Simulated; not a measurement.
**B⁺ in [He] 2s2: an all-electron calculation**

Wanted: eigenvalues, radial structure and energy terms of the boron ion B+.

Method: Dirac Kohn-Sham, BLYP, spin-unpolarised, spherical densities, finite nucleus. Code: a radial shooting solver on a logarithmic mesh, Libxc functionals.

### Step 1. The atom as given

```
element            : boron (Z = 5)
charge             : +1
electrons          : 4
configuration      : [He] 2s2
nuclear rms radius : 2.406 fm
```

The outer shells:

B⁺
```
[He] core
2s [↑↓]
```

### Step 2. Self-consistent calculation

The run's settings:

```text
Z 5
configuration [He] 2s2 2p0 3s0
relativity Dirac
functional b88,lyp
spin unpolarised
j_filling energy
nucleus finite rms 2.406 fm
c 137.035999084
```

Started as:

```
$ python run_ks.py task.json out
```

The same process makes all the runs of this session.

Q: Predict the outcome of this run.

The runs gave:

| quantity | value |
| --- | --- |
| total energy | -24.34436 hartree |
| exchange-correlation share of it | 14.74 % |
| −T/E | 0.9975 |
| highest occupied level | 2s1/2, -19.404 eV |
| most extended occupied level | 2s1/2, <r> = 1.78 bohr |
| radius at density 0.001 e/bohr³ | 3.34 bohr |
| maxima of the radial density | 2 |
| ionisation energy, NIST | 25.155 (exp.) eV |

**Reading.** The radial density shows 2 maxima for 2 occupied principal shells. Minus the highest eigenvalue, 19.404 eV, is 77 % of the tabulated ionisation energy (25.155 eV); the potential of a semilocal functional falls off too fast, so its top eigenvalue is too shallow. 

**Sources of the measured values.**

NIST reports: ionisation energy of B⁺ 25.1548 eV.

Timing: the run behind this took 0.05 s of wall time on one thread (processor not recorded).
